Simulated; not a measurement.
# SrMg: energies, forces and stress near the listed structure

A set of self-consistent runs on SrMg under random distortions, further strains and shifts, swapped elements, distortions that keep the symmetry, to map its energy surface near the listed cell.

Program: an electronic-structure code. Level of theory: DFT PBE, scalar-relativistic, plane waves, PAW. These are calculated values, not measurements.

### 1 The system as given

Symmetry: P-3m1, No. 164, trigonal system. Conventional cell: a = 4.070 Å, b = 4.070 Å, c = 11.110 Å, α = 90.00°, β = 90.00°, γ = 120.00°. Around Sr (site symmetry 3m) lie 3 Mg at 3.61 Å and 6 Sr at 4.07 Å. Mg (site symmetry 3m) is surrounded by 3 Mg at 3.11 Å.

As a file:

```cif
data_structure
_symmetry_space_group_name_H-M 'P-3m1'
_symmetry_Int_Tables_number 164
_cell_length_a 4.0702
_cell_length_b 4.0702
_cell_length_c 11.1099
_cell_angle_alpha 90.000
_cell_angle_beta 90.000
_cell_angle_gamma 120.000
_cell_volume 159.39
loop_
_atom_site_label
_atom_site_type_symbol
_atom_site_symmetry_multiplicity
_atom_site_Wyckoff_symbol
_atom_site_fract_x
_atom_site_fract_y
_atom_site_fract_z
_atom_site_occupancy
Sr1 Sr 2 d 0.66667 0.33333 0.16137 1
Mg1 Mg 2 d 0.33333 0.66667 0.40850 1
```

The structure comes from the Materials Project (structure only).

### 2 A random distortion, cell strained

What differs from the listed cell: strain xx, yy, zz, yz, xz, xy = -4.2, -3.2, -3.8, -0.3, +0.3, -0.2 %; atoms moved by 0.10 Å root mean square, at most 0.12 Å.

The input, input.yaml:

```yaml
crystal:
  lattice:
    - [3.9004567113, -0.0087508942, 0.0105417749]
    - [-1.9578068524, 3.4159326703, -0.0173964822]
    - [0.0287746306, -0.0382180422, 10.6921639104]
  atoms:
    - { symbol: Sr, position: [0.6739614783, 0.3216194633, 0.1692447614] }
    - { symbol: Sr, position: [0.3374467914, 0.6987500118, 0.8380811398] }
    - { symbol: Mg, position: [0.3182746678, 0.6421608864, 0.4072396624] }
    - { symbol: Mg, position: [0.6703170625, 0.3374696385, 0.5854344365] }
basis:
  ecutwfc: 420
kpoints:
  mp_grid: { grid: [12, 12, 4] }
hamiltonian:
  xc: pbe
scf:
  occupations: { method: gaussian, width: 0.1 }
output:
  forces: true
  stress: true
  eigenvalues: true
  populations: true
```

The run is started by

```bash
$ dft run input.yaml --threads 1 --pin off --max-ram 1331MiB --backend cpu --events-out ev --progress --plain --runs-dir out
```

Output, cut to the lines that bear on the results:

```text
Warning: RAYON_NUM_THREADS=1 ignored (pool sized by the plan → 1); use --threads N
[...]
Pseudopotentials: kind: paw
Pseudopotential: Sr, paw, valence charge 10, recommended cutoff 420 eV (normal), Sr.paw
Pseudopotential: Mg, paw, valence charge 10, recommended cutoff 420 eV (normal), Mg.paw
Functional definition: PBE
[...]
Crystal: 4 atoms, lattice volume = 142.273 Å³
Basis set: ecut = 420 eV, 2809 PW (Γ), exchange–correlation on 54×54×144 points (8 copies of the dense FFT grid, shifted against one another)
Bands: 24, of which v1, the nominal top of the filled ones, is band 20 counted from 1 (19 counted from 0)
Symmetry: 1 space group operations
Space group: P1 (ITA 1), of the structure as read, at distance tolerance 5.2e-5 Å
k-points: 292 of 576 (time reversal used)
[...]
SCF iter   1: F=—  HF=-10935.317193 eV  |F-HF|=—  |Δ(HF+E_count)|=         —  Δρ=2.13e-3  dr2=9.70e-2  ethr=1.77e-3  ⟨swp⟩=7.8  Hψ=36458  notcnv=0
[...]
SCF iter   8: F=-10935.311336 eV  HF=-10935.311336 eV  |F-HF|=7.11e-10  |Δ(HF+E_count)|=   3.13e-8  Δρ=9.51e-7  dr2=1.49e-9  ethr=2.50e-10  ⟨swp⟩=6.2  Hψ=33990  notcnv=0
[...]
SCF converged after 8 iterations
Free energy (F): -10935.311336 eV
[...]
E sigma→0 (E₀):  -10935.299557 eV
Entropy (-TS):   -0.023557 eV (-5.889 meV/atom)
Fermi energy:    5.742634 eV
[...]
--- Forces (eV/Å), atoms counted from 1 ---
  atom   1  Sr    -0.05241090    -0.03364537    -0.38543628
  atom   2  Sr     0.03224068    -0.05008043     0.13341566
  atom   3  Mg     0.08651459     0.15651753    -0.03138026
  atom   4  Mg    -0.06634423    -0.07279170     0.28340225
[...]
--- Stress (GPa, compression-positive) ---
        2.406321       0.242949       0.013326
        0.242949       2.015724      -0.059439
        0.013326      -0.059439       3.298667
  P = ⅓ Tr σ = 2.5736 GPa (25.736 kbar)
--- Band table (eV; the first three rows and the last of 292) ---
  k-point 0: bands = ["-70.3248", "-70.2682", "-37.0855", "-37.0825", "-37.0779", "-37.0250", "-37.0231", "-37.0216", "-30.3369", "-30.2559", "-12.4009", "-12.2545", "-12.2045", "-12.1994", "-12.1283", "-12.1214", "0.3361", "2.4812", "2.7712", "5.4307", "6.3084", "8.1197", "8.3901", "8.5333"]
[...]
--- Löwdin populations: 4 sites ---
  site symbol       q [e]
     0     Sr      9.4344
     1     Sr      9.4434
     2     Mg      9.6199
     3     Mg      9.6190
  spilling = 0.047086 (of n_electrons = 40.000000)
```

Run time: 2.5 min. Hardware: 1 thread of an x86-64 CPU, shared host; peak memory 0.92 GiB.

Per atom:

```
atom  Löwdin electrons
 Sr1              9.43
 Sr2              9.44
 Mg3              9.62
 Mg4              9.62
```

The Löwdin counts miss 1.88 of the 40 electrons, which the atomic orbitals do not span, so they are no charges.

### 3 A change within a subgroup

The change: strain xx, yy, zz, yz, xz, xy = +5.3, +5.3, +3.8, +0.0, +0.0, +0.0 %; atoms moved by 0.03 Å root mean square, at most 0.04 Å.

The input, input.yaml:

```yaml
crystal:
  lattice:
    - [4.2872869376, 0.0, 0.0]
    - [-2.1436434688, 3.7128994013, 0.0]
    - [0.0, 0.0, 11.5358494126]
  atoms:
    - { symbol: Sr, position: [0.66666667, 0.33333333, 0.158235953] }
    - { symbol: Sr, position: [0.33333333, 0.66666667, 0.8400722771] }
    - { symbol: Mg, position: [0.33333333, 0.66666667, 0.4121591309] }
    - { symbol: Mg, position: [0.66666667, 0.33333333, 0.589532639] }
basis:
  ecutwfc: 420
kpoints:
  mp_grid: { grid: [12, 12, 4] }
hamiltonian:
  xc: pbe
scf:
  occupations: { method: gaussian, width: 0.1 }
output:
  forces: true
  stress: true
  eigenvalues: true
  populations: true
```

The run is started by

```bash
$ dft run input.yaml --threads 1 --pin off --max-ram 1331MiB --backend cpu --events-out ev --progress --plain --runs-dir out
```

Output:

```text
Warning: RAYON_NUM_THREADS=1 ignored (pool sized by the plan → 1); use --threads N
Engine: dft, x86_64-unknown-linux-gnu
[... 4 set-up lines as earlier in the session ...]
  parameter kappa = 0.804
  parameter beta = 0.06672455060314922
  exchange = pbe_x(kappa = kappa, mu = beta*pi^2/3)
  correlation = pbe_c(beta = beta)
Crystal: 4 atoms, lattice volume = 183.631 Å³
Basis set: ecut = 420 eV, 3549 PW (Γ), exchange–correlation on 60×60×160 points (8 copies of the dense FFT grid, shifted against one another)
Bands: 24, of which v1, the nominal top of the filled ones, is band 20 counted from 1 (19 counted from 0)
Symmetry: 6 space group operations
Space group: P3m1 (ITA 156), of the structure as read, at distance tolerance 5.7e-5 Å
k-points: 69 of 576 (time reversal used)
Non-local potential: Sr, projectors of the file, l = 0: 3, l = 1: 2, l = 2: 2
Non-local potential: Mg, projectors of the file, l = 0: 3, l = 1: 2, l = 2: 1
PAW form: soft (Blöchl's): semilocal exchange-correlation on the pseudo side does not see the compensation charge
PAW one-centre angular grid: Sr, 110 points (default); XC on 64 Gauss nodes
PAW one-centre angular grid: Mg, 110 points (default); XC on 64 Gauss nodes
Initial density: superposition of atomic densities (neutral atoms: chi_scale 0, normalization atom), corrected by the library's trained network
Initial wavefunctions: pseudopotential atomic-orbital guess
Functional: x = pbe(κ = 0.804, μ = 0.2195149727645171), c = pbe(β = 0.06672455060314922)
SCF iter   1: F=—  HF=-10935.343251 eV  |F-HF|=—  |Δ(HF+E_count)|=         —  Δρ=1.13e-3  dr2=6.63e-3  ethr=1.77e-3  ⟨swp⟩=8.1  Hψ=8859  notcnv=0
preconditioner: auto → Kerker (q_TF=auto, 2.116 Å⁻¹)  [metal: Δε(μ)=0.008 eV  Ē_g=2.573 eV  σ=0.100 eV  W_gap=0.04  n_scr=36 (ndim 8)  ℏωp=7.8 eV  f_vac=0.000  D(μ)=4.78/eV (n_scr^D=36)]
SCF iter   2: F=—  HF=-10935.343375 eV  |F-HF|=—  |Δ(HF+E_count)|=   1.24e-4  Δρ=7.06e-4  dr2=2.43e-3  ethr=1.66e-5  ⟨swp⟩=2.4  Hψ=3108  notcnv=0
SCF iter   3: F=—  HF=-10935.343180 eV  |F-HF|=—  |Δ(HF+E_count)|=   1.95e-4  Δρ=3.63e-4  dr2=7.02e-4  ethr=6.08e-6  ⟨swp⟩=1.1  Hψ=1660  notcnv=0
SCF iter   4: F=—  HF=-10935.343080 eV  |F-HF|=—  |Δ(HF+E_count)|=   1.00e-4  Δρ=7.50e-5  dr2=4.47e-5  ethr=1.76e-6  ⟨swp⟩=2.0  Hψ=1910  notcnv=0
SCF iter   5: F=—  HF=-10935.342868 eV  |F-HF|=—  |Δ(HF+E_count)|=   2.12e-4  Δρ=4.03e-5  dr2=1.15e-5  ethr=1.12e-7  ⟨swp⟩=2.1  Hψ=2362  notcnv=0
SCF iter   6: F=—  HF=-10935.342867 eV  |F-HF|=—  |Δ(HF+E_count)|=   1.09e-6  Δρ=1.31e-5  dr2=1.59e-6  ethr=2.87e-8  ⟨swp⟩=1.9  Hψ=2602  notcnv=0
SCF iter   7: F=—  HF=-10935.342867 eV  |F-HF|=—  |Δ(HF+E_count)|=   1.52e-7  Δρ=5.00e-6  dr2=1.99e-7  ethr=3.97e-9  ⟨swp⟩=1.2  Hψ=1685  notcnv=0
SCF iter   8: F=-10935.342867 eV  HF=-10935.342867 eV  |F-HF|=7.82e-9  |Δ(HF+E_count)|=   2.00e-8  Δρ=1.62e-6  dr2=1.01e-8  ethr=2.50e-10  ⟨swp⟩=6.6  Hψ=7905  notcnv=0
SCF 1 converged in 8 iterations: F = -10935.342867 eV  dr2 = 1.01e-8
SCF converged after 8 iterations
Free energy (F): -10935.342867 eV
Harris-Foulkes:  -10935.342867 eV  (|F-HF|=7.82e-9)
Internal energy: -10935.318967 eV  (E = F + TS)
E sigma→0 (E₀):  -10935.330917 eV
Entropy (-TS):   -0.023900 eV (-5.975 meV/atom)
Fermi energy:    3.972419 eV
--- Per-component energies (eV) ---
  E_band       = -1046.546490
  E_kinetic    = 628.678158
  E_local      = -5438.332462  (includes V_loc(G=0)·N_el)
  E_nonlocal   = 597.734215
  E_hartree    = 1847.174571
  E_xc         = -396.515910
  E_vxc        = -388.126427  (∫ρ·V_xc dr)
  E_paw        = -5975.784349  (= ΣΔE_a)
  E_vpaw       = -140.849408  (= ΣTr[D̂ρ^β])
  E_aug_tail   = -0.000009  (compensation charges beyond the density's cutoff)
  E_ewald      = -2198.273181
  E_smearing   = -0.023900  (= −TS)
  E_closure    = -0.000000  (closes the sum)
  Σ components = -10935.342867   (vs F -10935.342867, Δ=0.00e0)
--- Forces (eV/Å), atoms counted from 1 ---
  atom   1  Sr    -0.00000000     0.00000000     0.13341657
  atom   2  Sr     0.00000000    -0.00000000    -0.11048965
  atom   3  Mg    -0.00000000     0.00000000    -0.10129367
  atom   4  Mg     0.00000000    -0.00000000     0.07836896
  max |Σ_I F_I| component: 2.22e-6 eV/Å
--- Stress (GPa, compression-positive) ---
       -1.634486      -0.000000      -0.000000
       -0.000000      -1.634486       0.000000
       -0.000000       0.000000      -1.648752
  P = ⅓ Tr σ = -1.6392 GPa (-16.392 kbar)
--- Band table (eV; the first three rows and the last of 69) ---
  k-point 0: bands = ["-72.4370", "-72.4237", "-39.1991", "-39.1991", "-39.1858", "-39.1848", "-39.1848", "-39.1707", "-32.5961", "-32.5783", "-14.5994", "-14.5283", "-14.5081", "-14.5081", "-14.4896", "-14.4896", "-0.7353", "1.0550", "1.1915", "3.7131", "4.4154", "6.1286", "6.3698", "6.3698"]
  k-point 1: bands = ["-72.4370", "-72.4237", "-39.1991", "-39.1991", "-39.1858", "-39.1848", "-39.1848", "-39.1707", "-32.5961", "-32.5783", "-14.5993", "-14.5283", "-14.5081", "-14.5081", "-14.4896", "-14.4896", "-0.7115", "0.6819", "1.7298", "3.2165", "4.8644", "5.9387", "6.3668", "6.3668"]
  k-point 2: bands = ["-72.4370", "-72.4237", "-39.1991", "-39.1991", "-39.1858", "-39.1848", "-39.1848", "-39.1707", "-32.5961", "-32.5783", "-14.5993", "-14.5283", "-14.5081", "-14.5081", "-14.4896", "-14.4896", "-0.6854", "0.5145", "2.2970", "2.6180", "5.3892", "5.5417", "6.3639", "6.3639"]
  k-point 68: bands = ["-72.4370", "-72.4238", "-39.1999", "-39.1996", "-39.1893", "-39.1847", "-39.1809", "-39.1711", "-32.5861", "-32.5688", "-14.6113", "-14.6097", "-14.5977", "-14.5850", "-14.5416", "-14.5288", "2.4364", "2.4430", "3.4617", "3.8352", "3.8353", "4.1300", "4.6704", "4.8649"]
--- Löwdin populations: 4 sites ---
  site symbol       q [e]
     0     Sr      9.4646
     1     Sr      9.4625
     2     Mg      9.6520
     3     Mg      9.6515
  spilling = 0.044235 (of n_electrons = 40.000000)
```

It took 45 s on 1 thread of an x86-64 CPU, shared host; peak memory 0.53 GiB.

By site:

| atom | Löwdin electrons |
| --- | --- |
| Sr1 | 9.46 |
| Sr2 | 9.46 |
| Mg3 | 9.65 |
| Mg4 | 9.65 |

The Löwdin counts miss 1.77 of the 40 electrons, which the atomic orbitals do not span, so they are no charges.

### 4 One element swapped, cell strained: Mg → Ba, first probe

The change: Ba takes all sites of Mg, and lengths are scaled by 1.132 as a first guess of the size; strain xx, yy, zz, yz, xz, xy = +1.5, +1.5, +0.0, +0.0, +0.0, +0.0 %; atoms moved by 0.15 Å root mean square, at most 0.21 Å.

The input, input.yaml:

```yaml
crystal:
  lattice:
    - [4.6774259322, 0.0, 0.0]
    - [-2.3387129662, 4.0507696816, 0.0]
    - [0.0, 0.0, 12.5787440794]
  atoms:
    - { symbol: Sr, position: [0.66666667, 0.33333333, 0.1650183179] }
    - { symbol: Sr, position: [0.33333333, 0.66666667, 0.8349816821] }
    - { symbol: Ba, position: [0.33333333, 0.66666667, 0.389756204] }
    - { symbol: Ba, position: [0.66666667, 0.33333333, 0.610243796] }
basis:
  ecutwfc: 420
kpoints:
  mp_grid: { grid: [6, 6, 2] }
hamiltonian:
  xc: pbe
scf:
  occupations: { method: gaussian, width: 0.1 }
output:
  forces: true
  stress: true
  eigenvalues: true
```

The run is started by

```bash
$ dft run input.yaml --threads 1 --pin off --max-ram 1331MiB --backend cpu --events-out ev --progress --plain --runs-dir out
```

Output, cut to the lines that bear on the results:

```text
[...]
SCF converged after 8 iterations
Free energy (F): -18986.651228 eV
[...]
E sigma→0 (E₀):  -18986.640658 eV
Entropy (-TS):   -0.021141 eV (-5.285 meV/atom)
Fermi energy:    5.282206 eV
[...]
--- Forces (eV/Å), atoms counted from 1 ---
  atom   1  Sr     0.00000000     0.00000000    -0.74296588
  atom   2  Sr    -0.00000000    -0.00000000     0.74296588
  atom   3  Ba     0.00000000     0.00000000     0.07519873
  atom   4  Ba    -0.00000000    -0.00000000    -0.07519873
[...]
--- Stress (GPa, compression-positive) ---
       -0.554893      -0.000000       0.000000
       -0.000000      -0.554893      -0.000000
        0.000000      -0.000000       1.990832
  P = ⅓ Tr σ = 0.2937 GPa (2.937 kbar)
--- Band table (eV; the first three rows and the last of 14) ---
  k-point 0: bands = ["-31.5212", "-31.5205", "-23.3102", "-23.1973", "-13.5454", "-13.5260", "-13.4507", "-13.4507", "-13.4485", "-13.4485", "-8.8599", "-8.4348", "-8.4348", "-8.3051", "-8.2422", "-8.2422", "2.2894", "3.3446", "3.7381", "4.4941", "6.0857", "6.4629", "6.4629", "6.5618"]
[...]
```

It took 11 s on 1 thread of an x86-64 CPU, shared host; peak memory 0.46 GiB.

### 5 Substitution of an element, cell strained: Mg → Ba

input.yaml: that of step 4 with these lines changed.

```diff
@@ -13,3 +13,3 @@
 kpoints:
-  mp_grid: { grid: [6, 6, 2] }
+  mp_grid: { grid: [12, 12, 4] }
 hamiltonian:
```

The run is started by

```bash
$ dft run input.yaml --threads 1 --pin off --max-ram 1331MiB --backend cpu --events-out ev --progress --plain --runs-dir out
```

Output, cut to the lines that bear on the results:

```text
Warning: RAYON_NUM_THREADS=1 ignored (pool sized by the plan → 1); use --threads N
[...]
[... 2 set-up lines as earlier in the session ...]
Pseudopotential: Ba, paw, valence charge 10, recommended cutoff 420 eV (normal), Ba.paw
[... 1 set-up line as earlier in the session ...]
[...]
Crystal: 4 atoms, lattice volume = 238.332 Å³
Basis set: ecut = 420 eV, 4693 PW (Γ), exchange–correlation on 64×64×180 points (8 copies of the dense FFT grid, shifted against one another)
Bands: 24, of which v1, the nominal top of the filled ones, is band 20 counted from 1 (19 counted from 0)
Symmetry: 12 space group operations
Space group: P-3m1 (ITA 164), of the structure as read, at distance tolerance 6.2e-5 Å
k-points: 69 of 576
[...]
SCF iter   1: F=—  HF=-18986.674218 eV  |F-HF|=—  |Δ(HF+E_count)|=         —  Δρ=2.36e-3  dr2=1.93e-1  ethr=1.77e-3  ⟨swp⟩=9.0  Hψ=9238  notcnv=0
[...]
SCF iter   8: F=-18986.660910 eV  HF=-18986.660910 eV  |F-HF|=9.06e-10  |Δ(HF+E_count)|=   8.52e-9  Δρ=1.74e-6  dr2=8.56e-9  ethr=2.50e-10  ⟨swp⟩=8.1  Hψ=9578  notcnv=0
[...]
SCF converged after 8 iterations
Free energy (F): -18986.660910 eV
[...]
E sigma→0 (E₀):  -18986.647747 eV
Entropy (-TS):   -0.026325 eV (-6.581 meV/atom)
Fermi energy:    5.298718 eV
[...]
--- Forces (eV/Å), atoms counted from 1 ---
  atom   1  Sr     0.00000000     0.00000000    -0.75296949
  atom   2  Sr    -0.00000000    -0.00000000     0.75296949
  atom   3  Ba     0.00000000     0.00000000     0.08384327
  atom   4  Ba    -0.00000000    -0.00000000    -0.08384327
[...]
--- Stress (GPa, compression-positive) ---
       -0.497926      -0.000000       0.000000
       -0.000000      -0.497926      -0.000000
        0.000000      -0.000000       2.008662
  P = ⅓ Tr σ = 0.3376 GPa (3.376 kbar)
--- Band table (eV; the first three rows and the last of 69) ---
[... band rows left out ...]
[...]
```

Wall time 44 s (1 thread of an x86-64 CPU, shared host); peak memory 0.64 GiB.

### 6 A change within the space group

The change: strain xx, yy, zz, yz, xz, xy = +2.1, +2.1, +8.1, +0.0, +0.0, +0.0 %; atoms moved by 0.15 Å root mean square, at most 0.20 Å.

The input, input.yaml:

```yaml
crystal:
  lattice:
    - [4.1561863316, 0.0, 0.0]
    - [-2.0780931659, 3.5993629461, 0.0]
    - [0.0, 0.0, 12.0112418625]
  atoms:
    - { symbol: Sr, position: [0.66666667, 0.33333333, 0.1795557969] }
    - { symbol: Sr, position: [0.33333333, 0.66666667, 0.8204442031] }
    - { symbol: Mg, position: [0.33333333, 0.66666667, 0.4143103818] }
    - { symbol: Mg, position: [0.66666667, 0.33333333, 0.5856896182] }
basis:
  ecutwfc: 420
kpoints:
  mp_grid: { grid: [12, 12, 4] }
hamiltonian:
  xc: pbe
scf:
  occupations: { method: gaussian, width: 0.1 }
output:
  forces: true
  stress: true
  eigenvalues: true
  populations: true
```

The run is started by

```bash
$ dft run input.yaml --threads 1 --pin off --max-ram 1331MiB --backend cpu --events-out ev --progress --plain --runs-dir out
```

Output, cut to the lines that bear on the results:

```text
Warning: RAYON_NUM_THREADS=1 ignored (pool sized by the plan → 1); use --threads N
[...]
[... 4 set-up lines as earlier in the session ...]
[...]
Crystal: 4 atoms, lattice volume = 179.684 Å³
Basis set: ecut = 420 eV, 3467 PW (Γ), exchange–correlation on 60×60×162 points (8 copies of the dense FFT grid, shifted against one another)
Bands: 24, of which v1, the nominal top of the filled ones, is band 20 counted from 1 (19 counted from 0)
[... 1 set-up line as earlier in the session ...]
Space group: P-3m1 (ITA 164), of the structure as read, at distance tolerance 5.6e-5 Å
k-points: 69 of 576
[...]
SCF iter   1: F=—  HF=-10935.331026 eV  |F-HF|=—  |Δ(HF+E_count)|=         —  Δρ=1.61e-3  dr2=7.35e-2  ethr=1.77e-3  ⟨swp⟩=8.2  Hψ=8933  notcnv=0
[...]
SCF converged after 7 iterations
Free energy (F): -10935.326475 eV
[...]
E sigma→0 (E₀):  -10935.316314 eV
Entropy (-TS):   -0.020322 eV (-5.080 meV/atom)
Fermi energy:    4.114717 eV
[...]
--- Forces (eV/Å), atoms counted from 1 ---
  atom   1  Sr     0.00000000    -0.00000000    -0.14753935
  atom   2  Sr    -0.00000000     0.00000000     0.14753935
  atom   3  Mg     0.00000000    -0.00000000    -0.09986586
  atom   4  Mg    -0.00000000     0.00000000     0.09986586
[...]
--- Stress (GPa, compression-positive) ---
       -0.827686      -0.000000      -0.000000
       -0.000000      -0.827686      -0.000000
       -0.000000      -0.000000      -1.772606
  P = ⅓ Tr σ = -1.1427 GPa (-11.427 kbar)
--- Band table (eV; the first three rows and the last of 69) ---
[... band rows left out ...]
[...]
--- Löwdin populations: 4 sites ---
  site symbol       q [e]
     0     Sr      9.4528
     1     Sr      9.4528
     2     Mg      9.6444
     3     Mg      9.6444
  spilling = 0.045139 (of n_electrons = 40.000000)
```

Run time: 28 s. Hardware: 1 thread of an x86-64 CPU, shared host; peak memory 0.53 GiB.

By site:

| atom | Löwdin electrons |
| --- | --- |
| Sr1 | 9.45 |
| Sr2 | 9.45 |
| Mg3 | 9.64 |
| Mg4 | 9.64 |

The Löwdin counts miss 1.81 of the 40 electrons, which the atomic orbitals do not span, so they are no charges.

### 7 All points side by side

```
step                                                case  energy (meV/atom)  pressure (GPa)  largest force (eV/Å)  gap on the mesh (eV)
   2                  a random distortion, cell strained               +0.0             2.6                  0.39                  0.00
   3                          a change within a subgroup               -7.8            -1.6                  0.13                  0.00
   5  substitution of an element, cell strained: Mg → Ba                n/a             0.3                  0.75                  0.00
   6                     a change within the space group               -4.2            -1.1                  0.15                  0.00
```

Energies are counted from step 2, with the smearing taken to zero. Other atoms or functionals have another zero of energy (n/a). A gap of 0.00 means none on the mesh at this level.

**Reading.** Among the distorted cells of the listed formula and level the largest force, 0.39 eV/Å, acts on Sr1 in step 2. The distorted cells of the listed formula and level show no gap on the mesh.
